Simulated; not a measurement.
# CuI2 (P4/mmm): convergence with wavefunction cutoff

Aim: find how far wavefunction cutoff must go before the results for CuI2 settle, at r2SCAN. This setting moves, with any that are tied to it; all else stays.

All numbers are computed with an electronic-structure code; they aren't measurements. Logs are shortened: lines on timing, memory, paths and dates and some standing lists are left out, and cuts for length are marked.

### 1 The structure

Symmetry: P4/mmm, No. 123, tetragonal system. The conventional cell has a = 5.200 Å, b = 5.200 Å, c = 4.544 Å, α = 90.00°, β = 90.00°, γ = 90.00°. I (site symmetry mmm) is surrounded by 2 Cu at 2.60 Å. Around Cu (site symmetry 4/mmm) lie 4 I at 2.60 Å.

The cell comes from a database or a generator and needn't be the stable form of this composition.

### 2 With wavefunction cutoff 400 eV

The input, input.yaml:

```yaml
crystal:
  lattice:
    - [5.200384, 0.0, 0.0]
    - [0.0, 5.200384, 0.0]
    - [0.0, 0.0, 4.54417]
  atoms:
    - { symbol: I, position: [0.5, 0.0, 0.0] }
    - { symbol: I, position: [0.0, 0.5, 0.0] }
    - { symbol: Cu, position: [0.0, 0.0, 0.0] }
hamiltonian:
  xc: r2scan
  pseudopotentials: { kind: nc, accuracy: standard }
kpoints:
  mp_grid: { grid: [5, 5, 5] }
scf:
  occupations: { method: fermi_dirac, width: 0.05 }
output:
  forces: true
  stress: true
  eigenvalues: true
basis:
  ecutwfc: "400 eV"
```

Potentials or basis: PseudoDojo standard (PBE files).

The run is started by

```bash
$ dft run input.yaml --threads 2 --pin off --max-ram 5632MiB --backend cpu --events-out ev --progress --plain --runs-dir out
```

What it wrote:

```text
Warning: basis.ecutwfc = 400 eV is below the records' recommended 1251.723767 eV, and the density's cutoff is lower with it unless basis.ecutrho_ratio is high enough to keep the records' density cutoff: compare with a run at a higher cutoff
Warning: hamiltonian.xc reads the kinetic-energy density τ on the library's norm-conserving files, and those of I, Cu were made for PBE. This build holds files of I, Cu that were made for r²SCAN, which a deck under this functional can read where it names no table (hamiltonian.pseudopotentials.accuracy or source), types no xc_functional and has no exact exchange, max_exx_coeff or level of output.embedding that keeps them out. To compare such runs, type hamiltonian.pseudopotentials: {kind: paw, frozen_core: stored} on both or, where PAW refuses one, {kind: nc, accuracy: standard}
Warning: RAYON_NUM_THREADS=2 ignored (pool sized by the plan → 2); use --threads N
Engine: dft, aarch64-unknown-linux-gnu
Pseudopotentials: kind: nc
Pseudopotential: I, nc, valence charge 7, recommended cutoff 952.398519 eV (normal), I.nc.paw (PseudoDojo's, or run here from an input of PseudoDojo's; its table is named by hamiltonian.pseudopotentials.accuracy)
Pseudopotential: Cu, nc, valence charge 19, recommended cutoff 1251.723767 eV (normal), Cu.nc.paw (PseudoDojo's, or run here from an input of PseudoDojo's; its table is named by hamiltonian.pseudopotentials.accuracy)
Functional definition: r2SCAN
  parameter k0 = 0.174
  parameter k1 = 0.065
  parameter a1 = 4.9479
  exchange = r2scan_x(k0 = k0, k1 = k1, a1 = a1)
  correlation = r2scan_c
Crystal: 3 atoms, lattice volume = 122.893 Å³
Basis set: ecut = 400 eV, 2203 PW (Γ), exchange–correlation on 144×144×120 points (64 copies of the dense FFT grid, shifted against one another)
Bands: 21, of which v1, the nominal top of the filled ones, is band 17 counted from 1 (16 counted from 0)
Symmetry: 16 space group operations
Space group: P4/mmm (ITA 123), of the structure as read, at distance tolerance 5.0e-5 Å
k-points: 18 of 125
Non-local potential: I, projectors of the file, l = 0: 2, l = 1: 2, l = 2: 2, l = 3: 2
Non-local potential: Cu, projectors of the file, l = 0: 2, l = 1: 2, l = 2: 2
Initial density: superposition of atomic densities (chi_scale 0.1, normalization cell, long waves kept (reshape's long-wave potential 0.01 eV rms))
Initial wavefunctions: pseudopotential atomic-orbital guess
Functional: x = r2scan, c = r2scan; τ floored in thin density (d = 2e-4 eV/Å³)
SCF iter   1: F=—  HF=-5759.051413 eV  |F-HF|=—  |Δ(HF+E_count)|=         —  Δρ=5.86e-1  dr2=3.34e2  dr2_τ=2.15e3  ethr=3.10e-3  ⟨swp⟩=6.4  Hψ=2178  notcnv=0
preconditioner: auto → LDOS  [metal: Δε(μ)=0.073 eV  Ē_g=6.272 eV  σ=0.050 eV  W_gap=0.33  n_scr=18 (ndim 8)  ℏωp=15.3 eV  f_vac=0.181  D(μ)=5.62/eV (n_scr^D=48)  β→1.0]
SCF iter   2: F=—  HF=-5692.222120 eV  |F-HF|=—  |Δ(HF+E_count)|=    6.68e1  Δρ=9.67e-2  dr2=5.31e0  dr2_τ=3.13e2  ethr=3.10e-3  ⟨swp⟩=3.9  Hψ=1440  notcnv=0
SCF iter   3: F=—  HF=-5693.305119 eV  |F-HF|=—  |Δ(HF+E_count)|=    1.08e0  Δρ=1.90e-2  dr2=4.15e-1  dr2_τ=1.75e-1  ethr=3.10e-3  ⟨swp⟩=3.3  Hψ=1017  notcnv=0  defer=3
SCF iter   4: F=—  HF=-5693.406811 eV  |F-HF|=—  |Δ(HF+E_count)|=   1.02e-1  Δρ=8.47e-3  dr2=1.18e-1  dr2_τ=2.96e-2  ethr=1.26e-3  ⟨swp⟩=2.8  Hψ=744  notcnv=0  defer=3
SCF iter   5: F=—  HF=-5693.389550 eV  |F-HF|=—  |Δ(HF+E_count)|=   1.73e-2  Δρ=2.05e-3  dr2=7.03e-3  dr2_τ=1.13e-3  ethr=3.59e-4  ⟨swp⟩=2.2  Hψ=590  notcnv=0  defer=3
SCF iter   6: F=—  HF=-5693.388563 eV  |F-HF|=—  |Δ(HF+E_count)|=   9.87e-4  Δρ=7.68e-4  dr2=1.04e-3  dr2_τ=2.39e-4  ethr=2.13e-5  ⟨swp⟩=2.4  Hψ=766  notcnv=0  defer=4
SCF iter   7: F=—  HF=-5693.388343 eV  |F-HF|=—  |Δ(HF+E_count)|=   2.20e-4  Δρ=1.28e-4  dr2=2.95e-5  dr2_τ=9.98e-6  ethr=3.16e-6  ⟨swp⟩=2.4  Hψ=570  notcnv=0  defer=3
SCF iter   8: F=—  HF=-5693.388341 eV  |F-HF|=—  |Δ(HF+E_count)|=   1.76e-6  Δρ=1.26e-5  dr2=2.15e-7  dr2_τ=4.78e-8  ethr=8.94e-8  ⟨swp⟩=2.4  Hψ=646  notcnv=0  defer=3
SCF iter   9: F=-5693.388341 eV  HF=-5693.388341 eV  |F-HF|=1.71e-9  |Δ(HF+E_count)|=   9.35e-8  Δρ=1.51e-6  dr2=2.62e-9  dr2_τ=1.73e-9  ethr=3.03e-10  ⟨swp⟩=8.6  Hψ=2085  notcnv=0
SCF 1 converged in 9 iterations: F = -5693.388341 eV  dr2 = 2.62e-9
SCF converged after 9 iterations
Free energy (F): -5693.388341 eV
Harris-Foulkes:  -5693.388341 eV  (|F-HF|=1.71e-9)
Internal energy: -5693.360417 eV  (E = F + TS)
E sigma→0 (E₀):  -5693.374379 eV
Entropy (-TS):   -0.027925 eV (-9.308 meV/atom)
Fermi energy:    2.235986 eV
--- Per-component energies (eV) ---
  E_band       = -846.121944
  E_kinetic    = 2143.321203
  E_local      = -7030.441441  (includes V_loc(G=0)·N_el)
  E_nonlocal   = -516.491524
  E_hartree    = 2685.441424
  E_xc         = -832.471698
  E_vxc        = -872.932331  (∫ρ·V_xc dr)
  E_vtau       = 59.542922  (kinetic-family band-sum trace: ∫τ·v_τ [+ j·A + Jᵃ·Aᵃ] dr)
  E_ewald      = -2142.718381
  E_smearing   = -0.027925  (= −TS)
  E_closure    = 0.000000  (closes the sum)
  Σ components = -5693.388341   (vs F -5693.388341, Δ=0.00e0)
--- Forces (eV/Å), atoms counted from 1 ---
  atom   1  I     -0.00000000     0.00000000     0.00000000
  atom   2  I      0.00000000     0.00000000     0.00000000
  atom   3  Cu    -0.00000000    -0.00000000     0.00000000
  max |Σ_I F_I| component: 2.17e-30 eV/Å
--- Stress (GPa, compression-positive) ---
       -4.252220       0.000000       0.000000
        0.000000      -4.252220       0.000000
        0.000000       0.000000      -0.378194
  P = ⅓ Tr σ = -2.9609 GPa (-29.609 kbar)
--- Band table (eV; the first three rows and the last of 18) ---
  k-point 0: bands = ["-148.0125", "-83.5202", "-83.5202", "-82.7641", "-11.0829", "-9.8205", "-1.4304", "-1.4304", "-0.9140", "-0.3694", "-0.0319", "0.0163", "0.0163", "0.6223", "1.5650", "1.7376", "1.7376", "1.8621", "7.1642", "9.0402", "10.3609"]
  k-point 1: bands = ["-148.0378", "-83.9245", "-83.9245", "-83.6582", "-11.0569", "-9.8014", "-1.4025", "-1.4025", "-0.9014", "-0.8156", "-0.6586", "-0.6586", "-0.4750", "0.1972", "1.5782", "1.6533", "1.7622", "1.7622", "7.8987", "9.1950", "10.4141"]
  k-point 2: bands = ["-148.0244", "-83.6303", "-83.6303", "-83.1378", "-11.0102", "-9.7649", "-1.3330", "-1.3330", "-0.6983", "-0.5702", "-0.4015", "-0.3989", "-0.3989", "0.0593", "1.1685", "1.8073", "1.8073", "1.8177", "8.6887", "8.9957", "9.5390"]
  k-point 17: bands = ["-148.0236", "-83.7144", "-83.5941", "-83.0731", "-10.2925", "-10.1589", "-4.0623", "-2.2339", "-1.8344", "-0.9427", "-0.8386", "0.3754", "0.4092", "1.0399", "1.1322", "2.4983", "3.8068", "5.8916", "7.1496", "7.9185", "9.9685"]
```

Run time: 3.1 s. Hardware: 2 threads of Arm Neoverse V2, shared host; peak memory 0.42 GiB.

What came out:

* Free energy: -5693.3883 eV
* Pressure: -3.0 GPa
* Band gap on the k mesh: none (metal or under the smearing width)

### 3 With wavefunction cutoff 500 eV

input.yaml, as its differences from that of step 2:

```diff
@@ -21,2 +21,2 @@
 basis:
-  ecutwfc: "400 eV"
+  ecutwfc: "500 eV"
```

Potentials or basis: PseudoDojo standard (PBE files).

The run is started by

```bash
$ dft run input.yaml --threads 2 --pin off --max-ram 5632MiB --backend cpu --events-out ev --progress --plain --runs-dir out
```

It took 4.3 s on 2 threads of Arm Neoverse V2, shared host; peak memory 0.5 GiB.

Results:

```yaml
Free_energy: -5803.5971 eV
Pressure: -1.1 GPa
Band_gap_on_the_k_mesh: none (metal or under the smearing width)
```

### 4 With wavefunction cutoff 600 eV

input.yaml, as its differences from that of step 3:

```diff
@@ -21,2 +21,2 @@
 basis:
-  ecutwfc: "500 eV"
+  ecutwfc: "600 eV"
```

The run is started by

```bash
$ dft run input.yaml --threads 2 --pin off --max-ram 5632MiB --backend cpu --events-out ev --progress --plain --runs-dir out
```

Run time: 4.6 s. Hardware: 2 threads of Arm Neoverse V2, shared host; peak memory 0.61 GiB.

Results:

```yaml
Free_energy: -5859.0956 eV
Pressure: -0.3 GPa
Band_gap_on_the_k_mesh: none (metal or under the smearing width)
```

### 5 With wavefunction cutoff 700 eV

input.yaml, as its differences from that of step 4:

```diff
@@ -21,2 +21,2 @@
 basis:
-  ecutwfc: "600 eV"
+  ecutwfc: "700 eV"
```

The run is started by

```bash
$ dft run input.yaml --threads 2 --pin off --max-ram 5632MiB --backend cpu --events-out ev --progress --plain --runs-dir out
```

It took 5.5 s on 2 threads of Arm Neoverse V2, shared host; peak memory 0.62 GiB.

Results:

```
Free energy            : -5884.4144 eV
Pressure               : -0.2 GPa
Band gap on the k mesh : none (metal or under the smearing width)
```

### 6 With wavefunction cutoff 850 eV

input.yaml, as its differences from that of step 5:

```diff
@@ -21,2 +21,2 @@
 basis:
-  ecutwfc: "700 eV"
+  ecutwfc: "850 eV"
```

Potentials or basis: PseudoDojo standard (PBE files).

The run is started by

```bash
$ dft run input.yaml --threads 2 --pin off --max-ram 5632MiB --backend cpu --events-out ev --progress --plain --runs-dir out
```

It took 7 s on 2 threads of Arm Neoverse V2, shared host; peak memory 0.75 GiB.

It converged, with:

```yaml
Free_energy: -5896.4487 eV
Pressure: -0.2 GPa
Band_gap_on_the_k_mesh: none (metal or under the smearing width)
```

### 7 With wavefunction cutoff 1000 eV

input.yaml, as its differences from that of step 6:

```diff
@@ -21,2 +21,2 @@
 basis:
-  ecutwfc: "850 eV"
+  ecutwfc: "1000 eV"
```

The run is started by

```bash
$ dft run input.yaml --threads 2 --pin off --max-ram 5632MiB --backend cpu --events-out ev --progress --plain --runs-dir out
```

Wall time 8.8 s (2 threads of Arm Neoverse V2, shared host); peak memory 0.89 GiB.

It converged, with:

| Item | Value |
| --- | --- |
| Free energy | -5898.4383 eV |
| Pressure | -0.1 GPa |
| Band gap on the k mesh | none (metal or under the smearing width) |

### 8 With wavefunction cutoff 1200 eV

input.yaml, as its differences from that of step 7:

```diff
@@ -21,2 +21,2 @@
 basis:
-  ecutwfc: "1000 eV"
+  ecutwfc: "1200 eV"
```

The run is started by

```bash
$ dft run input.yaml --threads 2 --pin off --max-ram 5632MiB --backend cpu --events-out ev --progress --plain --runs-dir out
```

It took 12 s on 2 threads of Arm Neoverse V2, shared host; peak memory 1.1 GiB.

The run converged. Its results:

* Free energy: -5898.6419 eV
* Pressure: -0.1 GPa
* Band gap on the k mesh: none (metal or under the smearing width)

### 9 With wavefunction cutoff 1400 eV

input.yaml, as its differences from that of step 8:

```diff
@@ -21,2 +21,2 @@
 basis:
-  ecutwfc: "1200 eV"
+  ecutwfc: "1400 eV"
```

Potentials or basis: PseudoDojo standard (PBE files).

The run is started by

```bash
$ dft run input.yaml --threads 2 --pin off --max-ram 5632MiB --backend cpu --events-out ev --progress --plain --runs-dir out
```

It took 16 s on 2 threads of Arm Neoverse V2, shared host; peak memory 1.4 GiB.

Results (log left out):

```yaml
Free_energy: -5898.6447 eV
Pressure: -0.1 GPa
Band_gap_on_the_k_mesh: none (metal or under the smearing width)
```

### 10 With wavefunction cutoff 1700 eV

input.yaml, as its differences from that of step 9:

```diff
@@ -21,2 +21,2 @@
 basis:
-  ecutwfc: "1400 eV"
+  ecutwfc: "1700 eV"
```

The run is started by

```bash
$ dft run input.yaml --threads 2 --pin off --max-ram 5632MiB --backend cpu --events-out ev --progress --plain --runs-dir out
```

Wall time 23 s (2 threads of Arm Neoverse V2, shared host); peak memory 1.8 GiB.

Results (log left out):

| Property | Result |
| --- | --- |
| Free energy | -5898.6456 eV |
| Pressure | -0.1 GPa |
| Band gap on the k mesh | none (metal or under the smearing width) |

### 11 Result

```
wavefunction cutoff  energy less the tightest run, at zero smearing (meV/atom)  pressure (GPa)  SCF cycles  CPU time (s)  peak memory (GiB)
             400 eV                                                   68418.50           -2.96           9           6.1               0.42
             500 eV                                                   31682.24           -1.06          10           8.4                0.5
             600 eV                                                   13183.01           -0.31           8           9.1               0.61
             700 eV                                                    4743.51           -0.22           8            11               0.62
             850 eV                                                     732.25           -0.18           8            14               0.75
            1000 eV                                                      69.10           -0.14           8            17               0.89
            1200 eV                                                       1.23           -0.14           8            23                1.1
            1400 eV                                                       0.28           -0.14          10            32                1.4
            1700 eV                                                       0.00           -0.14           9            45                1.8
```

Against the tightest run, the energy stays within 1 meV/atom from 1400 eV on; the pressure stays within 0.1 GPa from 700 eV on. The tightest run that finished is the yardstick and may itself not be fully converged.

Caveats: the meta-GGA runs on potentials made for a GGA; the potentials were made for another functional, which shifts forces and pressure; an odd number of electrons without spin polarisation forces a metal; a magnetic or distorted state may lie lower; the run has no spin polarisation; semilocal functionals often make such compounds metallic where correlation or magnetic order opens a gap, which also shifts bond lengths.
